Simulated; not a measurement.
# Be: response to strain

Be is deformed so: equal xx and yy strain of -1 %. What stress and forces result, by LAPW, PAW and all-electron datasets made for the crystal?

Program: an electronic-structure code. Level of theory: DFT PBE, scalar-relativistic. These are calculated values, not measurements.

**1. Starting point**

Symmetry: Im-3m, No. 229, cubic system. The conventional cell has a = 2.506 Å, b = 2.506 Å, c = 2.506 Å, α = 90.00°, β = 90.00°, γ = 90.00°. Around Be (site symmetry m-3m) lie 8 Be at 2.17 Å.

As a file:

```
CELL_PARAMETERS angstrom
-1.25312 1.25312 1.25312
1.25312 -1.25312 1.25312
1.25312 1.25312 -1.25312
ATOMIC_POSITIONS crystal
Be 0.00000 0.00000 0.00000
```

**2. The deformed structure**

Space group Im-3m before, I4/mmm after.

**3. Full-potential LAPW**

input.yaml reads:

```yaml
crystal:
  lattice:
    - [-1.2405897418, 1.2405897418, 1.2531209513]
    - [1.2405897418, -1.2405897418, 1.2531209513]
    - [1.2405897418, 1.2405897418, -1.2531209513]
  atoms:
    - { symbol: Be, position: [0.0, 0.0, 0.0] }
kpoints:
  mp_grid: { grid: [23, 23, 23] }
  band_path:
    path:
      - [0.0, 0.0, 0.0]
      - [0.0, 0.0, 0.5]
      - [0.25, 0.25, 0.25]
      - [0.0, 0.5, 0.0]
      - [0.0, 0.0, 0.0]
      - [0.5, 0.5, -0.5]
      - [0.495025, 0.504975, -0.495025]
      - [-0.495025, 0.495025, 0.495025]
      - [0.0, 0.0, 0.0]
    npoints: 5
scf:
  occupations: { method: fermi_dirac, width: 0.03 }
hamiltonian:
  xc: pbe
  pseudopotentials: { kind: all_electron, lapw: { basis_error: 0.00025 } }
output:
  forces: true
  stress: true
  eigenvalues: true
```

Command:

```
$ dft run input.yaml --threads 1 --pin off --max-ram 3072MiB --backend cpu --events-out ev --progress --plain --runs-dir out
```

The log of the run, shortened:

```text
LAPW: plane waves up to 7.240 Å⁻¹, error target 2.5e-4 eV per atom; small_component_spin mean_spin; Be in spheres of 1.078 Å, 4 of its electrons in bands, Dirac shells []
[...]
Pseudopotentials: kind: all_electron
Pseudopotential: Be, LAPW, valence charge 4, Koelling and Harmon's equation, gaussian nucleus
Functional definition: PBE
[...]
Crystal: 1 atoms, lattice volume = 7.715 Å³
Basis set: ecut = 199.73434598381246 eV, 55 PW (Γ), exchange–correlation at level 2
Bands: 6, of which v1, the nominal top of the filled ones, is band 2 counted from 1 (1 counted from 0)
Symmetry: 16 space group operations
Space group: I4/mmm (ITA 139), of the structure as read, at distance tolerance 2.0e-5 Å
k-points: 936 of 12167
[...]
SCF iter   1: F=—  HF=-401.816015 eV  |F-HF|=—  |Δ(HF+E_count)|=         —  Δρ=3.63e-3  dr2=4.57e-4  ethr=1.14e-5  ⟨swp⟩=3.9  Hψ=52618  notcnv=0
[...]
SCF iter   4: F=-401.810694 eV  HF=-401.810694 eV  |F-HF|=8.47e-9  |Δ(HF+E_count)|=   4.76e-6  Δρ=9.99e-6  dr2=3.48e-9  ethr=2.49e-8  ⟨swp⟩=2.0  Hψ=15639  notcnv=0
[...]
NSCF: frozen V_eff on 41 k-points
SCF converged after 4 iterations
Free energy (F): -401.810694 eV
[...]
E sigma→0 (E₀):  -401.810481 eV
Entropy (-TS):   -0.000426 eV (-0.426 meV/atom)
Fermi energy:    9.753123 eV
[...]
--- Forces (eV/Å), atoms counted from 1 ---
  atom   1  Be     0.00000000     0.00000000     0.00000000
[...]
--- Stress (GPa, compression-positive) ---
        1.065063       0.000000       0.000000
        0.000000       1.065063       0.000000
        0.000000       0.000000       2.753141
  P = ⅓ Tr σ = 1.6278 GPa (16.278 kbar)
--- Band table (eV; the first three rows and the last of 936) ---
  k-point 0: bands = ["-91.2257", "-2.6249", "29.3377", "29.4188", "29.4188", "40.6811"]
[...]
```

Wall time 12 s (1 thread of Arm Neoverse V2, shared host); peak memory 0.35 GiB.

This run gives: pressure 1.63 GPa; no gap.

**4. Frozen-core PAW**

input.yaml reads:

```yaml
crystal:
  lattice:
    - [-1.2405897418, 1.2405897418, 1.2531209513]
    - [1.2405897418, -1.2405897418, 1.2531209513]
    - [1.2405897418, 1.2405897418, -1.2531209513]
  atoms:
    - { symbol: Be, position: [0.0, 0.0, 0.0] }
kpoints:
  mp_grid: { grid: [23, 23, 23] }
scf:
  occupations: { method: fermi_dirac, width: 0.03 }
hamiltonian:
  xc: pbe
  pseudopotentials: { kind: paw }
output:
  forces: true
  stress: true
  eigenvalues: true
  efg: { contact_densities: true }
```

Command:

```
$ dft run input.yaml --threads 1 --pin off --max-ram 3072MiB --backend cpu --events-out ev --progress --plain --runs-dir out
```

The log of the run, shortened:

```text
[...]
Pseudopotentials: kind: paw
Pseudopotential: Be, paw, valence charge 2, recommended cutoff 420 eV (normal)
Functional definition: PBE
[...]
Crystal: 1 atoms, lattice volume = 7.715 Å³
Basis set: ecut = 420 eV, 141 PW (Γ), exchange–correlation on 30×30×30 points (8 copies of the dense FFT grid, shifted against one another)
Bands: 5, of which v1, the nominal top of the filled ones, is band 1 counted from 1 (0 counted from 0)
Symmetry: 16 space group operations
Space group: I4/mmm (ITA 139), of the structure as read, at distance tolerance 2.0e-5 Å
k-points: 936 of 12167
[...]
SCF iter   1: F=—  HF=-92.662209 eV  |F-HF|=—  |Δ(HF+E_count)|=         —  Δρ=6.07e-4  dr2=1.19e-5  ethr=1.77e-3  ⟨swp⟩=4.4  Hψ=44138  notcnv=0
[...]
SCF iter   6: F=-92.662226 eV  HF=-92.662226 eV  |F-HF|=7.11e-14  |Δ(HF+E_count)|=  6.54e-13  Δρ=3.54e-8  dr2=3.99e-14  ethr=1.00e-12  ⟨swp⟩=1.0  Hψ=11464  notcnv=0
[...]
SCF converged after 6 iterations
Free energy (F): -92.662226 eV
[...]
E sigma→0 (E₀):  -92.662013 eV
Entropy (-TS):   -0.000426 eV (-0.426 meV/atom)
Fermi energy:    9.249894 eV
[...]
--- Forces (eV/Å), atoms counted from 1 ---
  atom   1  Be     0.00000000     0.00000000    -0.00000000
[...]
--- Stress (GPa, compression-positive) ---
        1.099407      -0.000000       0.000000
       -0.000000       1.099407       0.000000
        0.000000       0.000000       2.788097
  P = ⅓ Tr σ = 1.6623 GPa (16.623 kbar)
--- PAW observables at the nuclei: V_zz in 10²¹ V/m², potentials from the cell's mean, atoms counted from 1 ---
  atom   1  Be V_zz =    -0.003866   η = 0.0000   by run symmetry: allowed
            electrostatic potential = -242.805268 V   contact ρ = 238.379871 e/Å³
--- Band table (eV; the first three rows and the last of 936) ---
  k-point 0: bands = ["-3.1281", "28.8350", "28.9159", "28.9159", "40.1358"]
[...]
```

Wall time 2.9 s (1 thread of Arm Neoverse V2, shared host); peak memory 0.33 GiB.

Result: pressure 1.66 GPa; no gap.

**5. All-electron PAW on datasets made for the crystal**

Changes to input.yaml since step 4:

```diff
@@ -13,3 +13,3 @@
   xc: pbe
-  pseudopotentials: { kind: paw }
+  pseudopotentials: { kind: all_electron, datasets: crystal }
 output:
```

Command:

```
$ dft run input.yaml --threads 1 --pin off --max-ram 3072MiB --backend cpu --events-out ev --progress --plain --runs-dir out
```

The log of the run, shortened:

```text
[...]
Pseudopotentials: kind: all_electron
Pseudopotential: Be, paw, valence charge 2, recommended cutoff 240 eV (normal), Koelling and Harmon's equation, gaussian nucleus
Functional definition: PBE
[...]
Crystal: 1 atoms, lattice volume = 7.715 Å³
Basis set: ecut = 240 eV, 63 PW (Γ), exchange–correlation on 24×24×24 points (8 copies of the dense FFT grid, shifted against one another)
Bands: 5, of which v1, the nominal top of the filled ones, is band 1 counted from 1 (0 counted from 0)
Symmetry: 16 space group operations
Space group: I4/mmm (ITA 139), of the structure as read, at distance tolerance 2.0e-5 Å
k-points: 936 of 12167
[...]
SCF iter   1: F=—  HF=-401.658513 eV  |F-HF|=—  |Δ(HF+E_count)|=         —  Δρ=2.02e-2  dr2=8.76e-3  ethr=4.47e-4  ⟨swp⟩=2.9  Hψ=29973  notcnv=0
[...]
Past the cutoffs: a stress includes 0.0002 GPa for waves and charges beyond them, in addition to the slope of what the spheres take
In the spheres:  the bands' charges fall short by 1.8e-7 e at most (sound up to 1e-3)
Fermi energy:    9.753096 eV
[...]
  The terms above E_closure are by the made datasets' own strengths, without shells solved beside the bands.
--- Forces (eV/Å), atoms counted from 1 ---
  atom   1  Be     0.00000000     0.00000000    -0.00000000
[...]
--- Stress (GPa, compression-positive) ---
        1.063157       0.000000       0.000000
        0.000000       1.063157      -0.000000
       -0.000000       0.000000       2.751881
  P = ⅓ Tr σ = 1.6261 GPa (16.261 kbar)
--- PAW observables at the nuclei: V_zz in 10²¹ V/m², potentials from the cell's mean, atoms counted from 1 ---
  atom   1  Be V_zz =    -0.003763   η = 0.0000   by run symmetry: allowed
            electrostatic potential = -242.813043 V   contact ρ = 238.412484 e/Å³
--- Band table (eV; the first three rows and the last of 936) ---
  k-point 0: bands = ["-2.6249", "29.3377", "29.4188"]
[...]
```

Wall time 8.6 s (1 thread of Arm Neoverse V2, shared host); peak memory 0.33 GiB.

Result: pressure 1.63 GPa; no gap.

**6. Stress and forces compared**

Stress (GPa, compression positive):

```csv
method,xx,yy,zz,yz,xz,xy
LAPW,1.07,1.07,2.75,0.00,0.00,0.00
PAW,1.10,1.10,2.79,0.00,0.00,0.00
crystal datasets,1.06,1.06,2.75,0.00,0.00,0.00
```

```
          method  pressure (GPa)  SCF cycles, all passes
            LAPW            1.63                       4
             PAW            1.66                       6
crystal datasets            1.63                       5
```

**7. Results**

```
                                 quantity                                           value
                                 pressure  LAPW 1.63, PAW 1.66, crystal datasets 1.63 GPa
largest shear or deviatoric stress (LAPW)                                        1.13 GPa
```

The largest part of the stress beyond the pressure is 1.13 GPa in size, in the zz component. No run of the undeformed cell stands beside it, so the pressure holds what the given cell had before the change. PAW: stress within 0.03 GPa of LAPW. Crystal datasets: stress within 0.01 GPa of LAPW.
